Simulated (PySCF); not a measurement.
# Rf⁸⁶⁺, Rf⁸⁷⁺, Rf⁸⁸⁺: ionisation energies in even-tempered 16s13p4d4f, part 3 of 3

Aim: the ionisation energy of rutherfordium from differences of total energies, at each level of theory, and how far each lands from the tabulated value where there is one.

PySCF 2.14.0; even-tempered 16s13p4d4f, the spin-free X2C one-electron Hamiltonian (Gaussian nucleus). The scripts are equivalent inputs of a driver's runs.

**4. Rf⁸⁸⁺, method by method**

UHF:

Input file input.py:

```python
from pyscf import gto, scf, dft, mp, cc
mol = gto.M(atom="Rf 0 0 0", charge=88, spin=2, symmetry="D2h",
            basis=gto.etbs([(0, 16, 34, 2.5), (1, 13, 44, 2.5), (2, 4, 170, 2.7), (3, 4, 260, 2.7)]),
            nucmod="G")
mf = scf.UHF(mol).sfx2c1e()
mf.irrep_nelec = {'Ag': (3, 3), 'B1u': (2, 1), 'B2u': (2, 2), 'B3u': (2, 1)}
mf.kernel()
```

The program printed:

```text
damping factor = 0
level_shift factor = 0
DIIS = <class 'pyscf.scf.diis.CDIIS'>
diis_start_cycle = 1
diis_space = 10
diis_damp = 0
SCF conv_tol = 1e-09
SCF conv_tol_grad = None
number electrons alpha = 9  beta = 7
cycle= 1 E= -27583.944378753  delta_E= -0.00716  |g|= 0.0622  |ddm|= 0.0122
cycle= 2 E= -27583.9444037697  delta_E= -2.5e-05  |g|= 0.00416  |ddm|= 0.000752
cycle= 3 E= -27583.9444038842  delta_E= -1.15e-07  |g|= 1.7e-05  |ddm|= 5.37e-05
cycle= 4 E= -27583.9444038842  delta_E= 7.28e-12  |g|= 2.42e-07  |ddm|= 1.31e-07
converged SCF energy = -27583.9444038842  <S^2> = 2.0000836  2S+1 = 3.0000557
```

It used 3.2 s of CPU time after the integrals (shared host).

Orbital energies by shell (radii are means over both spins):

| shell | electrons | mean orbital energy (eV) | spread (eV) | rms radius (bohr) |
| --- | --- | --- | --- | --- |
| 1s α | 1 | -166804.5 | 0 | 0.0125 |
| 1s β | 1 | -166779.5 | 0 | 0.0125 |
| 2s α | 1 | -39772.5 | 0 | 0.0503 |
| 2s β | 1 | -39756.5 | 0 | 0.0503 |
| 2p α | 3 | -33483.2 | 17.267 | 0.0490 |
| 2p β | 3 | -33451.9 | 17.272 | 0.0490 |
| 3s α | 1 | -15776.9 | 0 | 0.123 |
| 3s β | 1 | -15688.1 | 0 | 0.123 |
| 3p α | 3 | -13961.8 | 24.571 | 0.129 |
| 3p β | 1 | -13921.9 | 0 | 0.129 |

⟨S²⟩ = 2.000, ⟨L²⟩ = 2.00.

Spin-orbit constants on these orbitals (cm⁻¹; bare nucleus, screened nucleus, mean field): 3p 9075000, 8900000, 8881000. To first order in LS coupling the lowest level has J = 2 and lies 551 eV below the centre of the term.

Spin-orbit coupling is strong in this species (close to jj coupling), so the high-spin LS determinant is a model state, not a physical level.

LDA:

input.py, as changed from the run before:

```diff
@@ -4,3 +4,3 @@
             nucmod="G")
-mf = scf.UHF(mol).sfx2c1e()
+mf = dft.UKS(mol, xc="LDA,VWN").sfx2c1e()
 mf.irrep_nelec = {'Ag': (3, 3), 'B1u': (2, 1), 'B2u': (2, 2), 'B3u': (2, 1)}
```

The program printed:

```text
damping factor = 0
level_shift factor = 0
DIIS = <class 'pyscf.scf.diis.CDIIS'>
diis_start_cycle = 1
diis_space = 10
diis_damp = 0
SCF conv_tol = 1e-09
SCF conv_tol_grad = None
number electrons alpha = 9  beta = 7
XC functionals = LDA,VWN
    P. A. M. Dirac.,  Math. Proc. Cambridge Philos. Soc. 26, 376 (1930)
    F. Bloch.,  Z. Phys. 57, 545 (1929)
    S. H. Vosko, L. Wilk, and M. Nusair.,  Can. J. Phys. 58, 1200 (1980)
cycle= 1 E= -27569.017179505  delta_E= -0.038  |g|= 0.115  |ddm|= 0.0168
cycle= 2 E= -27569.0171860187  delta_E= -6.51e-06  |g|= 0.00476  |ddm|= 0.00033
cycle= 3 E= -27569.0171860354  delta_E= -1.67e-08  |g|= 6.99e-05  |ddm|= 1.75e-05
cycle= 4 E= -27569.0171860354  delta_E=    0  |g|= 3.18e-07  |ddm|= 3.45e-07
converged SCF energy = -27569.0171860354  <S^2> = 2.000015  2S+1 = 3.00001
```

It used 0.36 s of CPU time after the integrals (shared host).

PBE:

input.py, as changed from the run before:

```diff
@@ -4,3 +4,3 @@
             nucmod="G")
-mf = dft.UKS(mol, xc="LDA,VWN").sfx2c1e()
+mf = dft.UKS(mol, xc="PBE").sfx2c1e()
 mf.irrep_nelec = {'Ag': (3, 3), 'B1u': (2, 1), 'B2u': (2, 2), 'B3u': (2, 1)}
```

The program printed:

```text
damping factor = 0
level_shift factor = 0
DIIS = <class 'pyscf.scf.diis.CDIIS'>
diis_start_cycle = 1
diis_space = 10
diis_damp = 0
SCF conv_tol = 1e-09
SCF conv_tol_grad = None
number electrons alpha = 9  beta = 7
XC functionals = PBE
    J. P. Perdew, K. Burke, and M. Ernzerhof.,  Phys. Rev. Lett. 77, 3865 (1996)
    J. P. Perdew, K. Burke, and M. Ernzerhof.,  Phys. Rev. Lett. 78, 1396 (1997)
    J. P. Perdew, K. Burke, and M. Ernzerhof.,  Phys. Rev. Lett. 77, 3865 (1996)
    J. P. Perdew, K. Burke, and M. Ernzerhof.,  Phys. Rev. Lett. 78, 1396 (1997)
cycle= 1 E= -27591.4415225874  delta_E= -0.0437  |g|= 0.0799  |ddm|= 0.0127
cycle= 2 E= -27591.4415241684  delta_E= -1.58e-06  |g|= 0.00139  |ddm|= 0.000182
cycle= 3 E= -27591.4415241693  delta_E= -9.57e-10  |g|= 3.79e-05  |ddm|= 4.33e-06
cycle= 4 E= -27591.4415241693  delta_E= -3.64e-12  |g|= 6.5e-07  |ddm|= 1.61e-07
converged SCF energy = -27591.4415241693  <S^2> = 2.000026  2S+1 = 3.0000173
```

It used 0.46 s of CPU time after the integrals (shared host).

PBE0:

input.py, as changed from the run before:

```diff
@@ -4,3 +4,3 @@
             nucmod="G")
-mf = dft.UKS(mol, xc="PBE").sfx2c1e()
+mf = dft.UKS(mol, xc="PBE0").sfx2c1e()
 mf.irrep_nelec = {'Ag': (3, 3), 'B1u': (2, 1), 'B2u': (2, 2), 'B3u': (2, 1)}
```

The program printed:

```text
damping factor = 0
level_shift factor = 0
DIIS = <class 'pyscf.scf.diis.CDIIS'>
diis_start_cycle = 1
diis_space = 10
diis_damp = 0
SCF conv_tol = 1e-09
SCF conv_tol_grad = None
number electrons alpha = 9  beta = 7
XC functionals = PBE0
    C. Adamo and V. Barone.,  J. Chem. Phys. 110, 6158 (1999)
    M. Ernzerhof and G. E. Scuseria.,  J. Chem. Phys. 110, 5029 (1999)
cycle= 1 E= -27589.7372429959  delta_E= -0.0266  |g|= 0.0545  |ddm|= 0.0115
cycle= 2 E= -27589.7372454476  delta_E= -2.45e-06  |g|= 0.000953  |ddm|= 0.000238
cycle= 3 E= -27589.7372454495  delta_E= -1.82e-09  |g|= 3.06e-05  |ddm|= 6.38e-06
cycle= 4 E= -27589.7372454495  delta_E= -2.55e-11  |g|= 9.86e-07  |ddm|= 2.29e-07
converged SCF energy = -27589.7372454495  <S^2> = 2.0000369  2S+1 = 3.0000246
```

It used 0.97 s of CPU time after the integrals (shared host).

r2SCAN:

input.py, as changed from the run before:

```diff
@@ -4,3 +4,3 @@
             nucmod="G")
-mf = dft.UKS(mol, xc="PBE0").sfx2c1e()
+mf = dft.UKS(mol, xc="R2SCAN").sfx2c1e()
 mf.irrep_nelec = {'Ag': (3, 3), 'B1u': (2, 1), 'B2u': (2, 2), 'B3u': (2, 1)}
```

The program printed:

```text
damping factor = 0
level_shift factor = 0
DIIS = <class 'pyscf.scf.diis.CDIIS'>
diis_start_cycle = 1
diis_space = 10
diis_damp = 0
SCF conv_tol = 1e-09
SCF conv_tol_grad = None
number electrons alpha = 9  beta = 7
XC functionals = R2SCAN
    J. W. Furness, A. D. Kaplan, J. Ning, J. P. Perdew, and J. Sun.,  J. Phys. Chem. Lett. 11, 8208-8215 (2020)
    J. W. Furness, A. D. Kaplan, J. Ning, J. P. Perdew, and J. Sun.,  J. Phys. Chem. Lett. 11, 9248-9248 (2020)
    J. W. Furness, A. D. Kaplan, J. Ning, J. P. Perdew, and J. Sun.,  J. Phys. Chem. Lett. 11, 8208-8215 (2020)
    J. W. Furness, A. D. Kaplan, J. Ning, J. P. Perdew, and J. Sun.,  J. Phys. Chem. Lett. 11, 9248-9248 (2020)
cycle= 1 E= -27589.3814020695  delta_E= -0.0242  |g|= 0.0659  |ddm|= 0.014
cycle= 2 E= -27589.3814045199  delta_E= -2.45e-06  |g|= 0.00131  |ddm|= 0.000227
cycle= 3 E= -27589.3814045215  delta_E= -1.66e-09  |g|= 4.34e-05  |ddm|= 5.47e-06
cycle= 4 E= -27589.3814045215  delta_E= 7.28e-12  |g|= 9.99e-07  |ddm|= 2.09e-07
converged SCF energy = -27589.3814045215  <S^2> = 2.000053  2S+1 = 3.0000353
```

CPU time 1.2 s on a shared host, the integrals not counted.

revPBE:

input.py, as changed from the run before:

```diff
@@ -4,3 +4,3 @@
             nucmod="G")
-mf = dft.UKS(mol, xc="R2SCAN").sfx2c1e()
+mf = dft.UKS(mol, xc="PBE_R,PBE").sfx2c1e()
 mf.irrep_nelec = {'Ag': (3, 3), 'B1u': (2, 1), 'B2u': (2, 2), 'B3u': (2, 1)}
```

The program printed:

```text
damping factor = 0
level_shift factor = 0
DIIS = <class 'pyscf.scf.diis.CDIIS'>
diis_start_cycle = 1
diis_space = 10
diis_damp = 0
SCF conv_tol = 1e-09
SCF conv_tol_grad = None
number electrons alpha = 9  beta = 7
XC functionals = PBE_R,PBE
    Y. Zhang and W. Yang.,  Phys. Rev. Lett. 80, 890 (1998)
    J. P. Perdew, K. Burke, and M. Ernzerhof.,  Phys. Rev. Lett. 77, 3865 (1996)
    J. P. Perdew, K. Burke, and M. Ernzerhof.,  Phys. Rev. Lett. 78, 1396 (1997)
cycle= 1 E= -27592.9962032407  delta_E= -0.0469  |g|= 0.091  |ddm|= 0.0127
cycle= 2 E= -27592.9962051276  delta_E= -1.89e-06  |g|= 0.00167  |ddm|= 0.000195
cycle= 3 E= -27592.9962051289  delta_E= -1.38e-09  |g|= 4.52e-05  |ddm|= 5.1e-06
cycle= 4 E= -27592.9962051289  delta_E= 3.64e-12  |g|= 7.2e-07  |ddm|= 1.92e-07
converged SCF energy = -27592.9962051289  <S^2> = 2.0000284  2S+1 = 3.000019
```

It used 0.46 s of CPU time after the integrals (shared host).

PW91:

input.py, as changed from the run before:

```diff
@@ -4,3 +4,3 @@
             nucmod="G")
-mf = dft.UKS(mol, xc="PBE_R,PBE").sfx2c1e()
+mf = dft.UKS(mol, xc="PW91,PW91").sfx2c1e()
 mf.irrep_nelec = {'Ag': (3, 3), 'B1u': (2, 1), 'B2u': (2, 2), 'B3u': (2, 1)}
```

The program printed:

```text
damping factor = 0
level_shift factor = 0
DIIS = <class 'pyscf.scf.diis.CDIIS'>
diis_start_cycle = 1
diis_space = 10
diis_damp = 0
SCF conv_tol = 1e-09
SCF conv_tol_grad = None
number electrons alpha = 9  beta = 7
XC functionals = PW91,PW91
    J. P. Perdew. In P. Ziesche and H. Eschrig, editors, Proceedings of the 75. WE-Heraeus-Seminar and 21st Annual International Symposium on Electronic Structure of Solids, 11. Berlin, 1991. Akademie Verlag.
    J. P. Perdew, J. A. Chevary, S. H. Vosko, K. A. Jackson, M. R. Pederson, D. J. Singh, and C. Fiolhais.,  Phys. Rev. B 46, 6671 (1992)
    J. P. Perdew, J. A. Chevary, S. H. Vosko, K. A. Jackson, M. R. Pederson, D. J. Singh, and C. Fiolhais.,  Phys. Rev. B 48, 4978 (1993)
    J. P. Perdew. In P. Ziesche and H. Eschrig, editors, Proceedings of the 75. WE-Heraeus-Seminar and 21st Annual International Symposium on Electronic Structure of Solids, 11. Berlin, 1991. Akademie Verlag.
    J. P. Perdew, J. A. Chevary, S. H. Vosko, K. A. Jackson, M. R. Pederson, D. J. Singh, and C. Fiolhais.,  Phys. Rev. B 46, 6671 (1992)
    J. P. Perdew, J. A. Chevary, S. H. Vosko, K. A. Jackson, M. R. Pederson, D. J. Singh, and C. Fiolhais.,  Phys. Rev. B 48, 4978 (1993)
cycle= 1 E= -27592.8403526593  delta_E= -0.0445  |g|= 0.0847  |ddm|= 0.0128
cycle= 2 E= -27592.8403546217  delta_E= -1.96e-06  |g|= 0.00193  |ddm|= 0.000208
cycle= 3 E= -27592.8403546239  delta_E= -2.23e-09  |g|= 5.57e-05  |ddm|= 6.71e-06
cycle= 4 E= -27592.8403546239  delta_E= -7.28e-12  |g|= 5.46e-07  |ddm|= 2.38e-07
converged SCF energy = -27592.8403546239  <S^2> = 2.0000251  2S+1 = 3.0000167
```

It used 0.47 s of CPU time after the integrals (shared host).

MP2 (outer shells):

input.py, as changed from the run before:

```diff
@@ -4,4 +4,5 @@
             nucmod="G")
-mf = dft.UKS(mol, xc="PW91,PW91").sfx2c1e()
+mf = scf.UHF(mol).sfx2c1e()
 mf.irrep_nelec = {'Ag': (3, 3), 'B1u': (2, 1), 'B2u': (2, 2), 'B3u': (2, 1)}
 mf.kernel()
+mp.UMP2(mf, frozen=1).kernel()
```

No log was kept for this step.

It used 0.82 s of CPU time after the integrals (shared host).

With 14 electrons correlated, the MP2 correlation energy is -0.68744 hartree (-0.19085 same spin, -0.49659 opposite spin); the SCS form gives -0.65953. Largest pairs of shells: 2p-2p -0.2194, 2p-3p -0.1071, 3p-3p -0.0937, 3s-3p -0.0891, 2s-2p -0.0717.

**5. How the shells move**

Highest occupied Hartree-Fock shell of each state: Rf⁸⁶⁺ 3p at -13554.6 eV; Rf⁸⁷⁺ 3p β at -13737.7 eV; Rf⁸⁸⁺ 3p β at -13921.9 eV.

**6. Differences of total energies**

Ionisation energy: Rf⁸⁶⁺ [Ar] (1S) → Rf⁸⁷⁺ [Ne] 3s2 3p5 (2P).

| method | value (eV) | less the reference (eV) | CPU time, both states (s) |
| --- | --- | --- | --- |
| UHF | 13553.0 | -3.2 | 6.4 |
| LDA | 13551.4 | -4.9 | 0.73 |
| PBE | 13553.5 | -2.8 | 0.96 |
| PBE0 | 13553.9 | -2.3 | 2 |
| r2SCAN | 13556.2 | -0.1 | 2.5 |
| revPBE | 13553.4 | -2.8 | 0.96 |
| PW91 | 13554.6 | -1.6 | 0.97 |
| MP2 (outer shells) | 13554.5 | -1.7 | 8.2 |
| SCS-MP2 (outer shells) | 13554.3 | -1.9 | 8.2 |

Reference: 13010 ± 240 eV (theoretical estimate listed by NIST; NIST Atomic Spectra Database, ionization energies). A first-order spin-orbit estimate (lowest level to lowest level, LS coupling) adds -546.2 eV; the last energy column includes it. For this ion Breit and QED terms and the two-electron picture change, all absent here, are large against electron correlation.

Ionisation energy: Rf⁸⁷⁺ [Ne] 3s2 3p5 (2P) → Rf⁸⁸⁺ [Ne] 3s2 3p4 (3P).

| method | value (eV) | less the reference (eV) | CPU time, both states (s) |
| --- | --- | --- | --- |
| UHF | 13736.4 | +546.4 | 6.5 |
| LDA | 13736.7 | +546.7 | 0.72 |
| PBE | 13739.2 | +549.2 | 0.93 |
| PBE0 | 13739.0 | +549.0 | 1.9 |
| r2SCAN | 13740.4 | +550.4 | 2.4 |
| revPBE | 13739.1 | +549.1 | 0.93 |
| PW91 | 13740.5 | +550.5 | 0.95 |
| MP2 (outer shells) | 13737.9 | +547.9 | 8.2 |
| SCS-MP2 (outer shells) | 13737.8 | +547.8 | 8.2 |

Reference: 13190 ± 250 eV (theoretical estimate listed by NIST; NIST Atomic Spectra Database, ionization energies). Spin-orbit coupling is strong in these open shells (close to jj coupling). The scalar numbers leave it out, so it can dominate the gap to the real levels. For this ion Breit and QED terms and the two-electron picture change, all absent here, are large against electron correlation.

Ionisation energy: Rf⁸⁸⁺ [Ne] 3s2 3p4 (3P) → Rf⁸⁹⁺ [Ne] 3s2 3p3 (4S).

| method | value (eV) | less the reference (eV) |
| --- | --- | --- |
| UHF | 13920.6 | +520.6 |
| LDA | 13922.1 | +522.1 |
| PBE | 13925.3 | +525.3 |
| PBE0 | 13924.7 | +524.7 |
| r2SCAN | 13924.8 | +524.8 |
| revPBE | 13925.2 | +525.2 |
| PW91 | 13926.9 | +526.9 |
| MP2 (outer shells) | 13922.2 | +522.2 |
| SCS-MP2 (outer shells) | 13922.3 | +522.3 |

Reference: 13400 ± 300 eV (theoretical estimate listed by NIST; NIST Atomic Spectra Database, ionization energies). Spin-orbit coupling is strong in these open shells (close to jj coupling). The scalar numbers leave it out, so it can dominate the gap to the real levels. The tabulated ground level of one species does not belong to the high-spin term computed here, so part of the gap to the reference is the choice of state. For this ion Breit and QED terms and the two-electron picture change, all absent here, are large against electron correlation.

The differences also use runs on Rf⁸⁹⁺ [Ne] 3s2 3p3 (4S), which are not shown here. Times are CPU seconds on a shared host without the integrals; correlated rows include their Hartree-Fock run, whose time holds the symmetry-adapted start and any spin-orbit constants, while functionals begin from orbitals already made.

**7. Summary of results**

The summary covers parts 1 to 3.

| quantity | value |
| --- | --- |
| ionisation energy, Rf⁸⁶⁺ | UHF 13553.0, MP2 (outer shells) 13554.5 eV; reference 13010 ± 240 |
| ionisation energy, Rf⁸⁷⁺ | UHF 13736.4, MP2 (outer shells) 13737.9 eV; reference 13190 ± 250 |
| ionisation energy, Rf⁸⁸⁺ | UHF 13920.6, MP2 (outer shells) 13922.2 eV; reference 13400 ± 300 |

In words: For the first difference the methods span 4.801 eV, from LDA (13551.4) to r2SCAN (13556.2). The reference is uncertain or not like for like (spin-orbit coupling or other relativistic terms), so no ranking of close methods is drawn. The basis is finite, and no extrapolation was made.
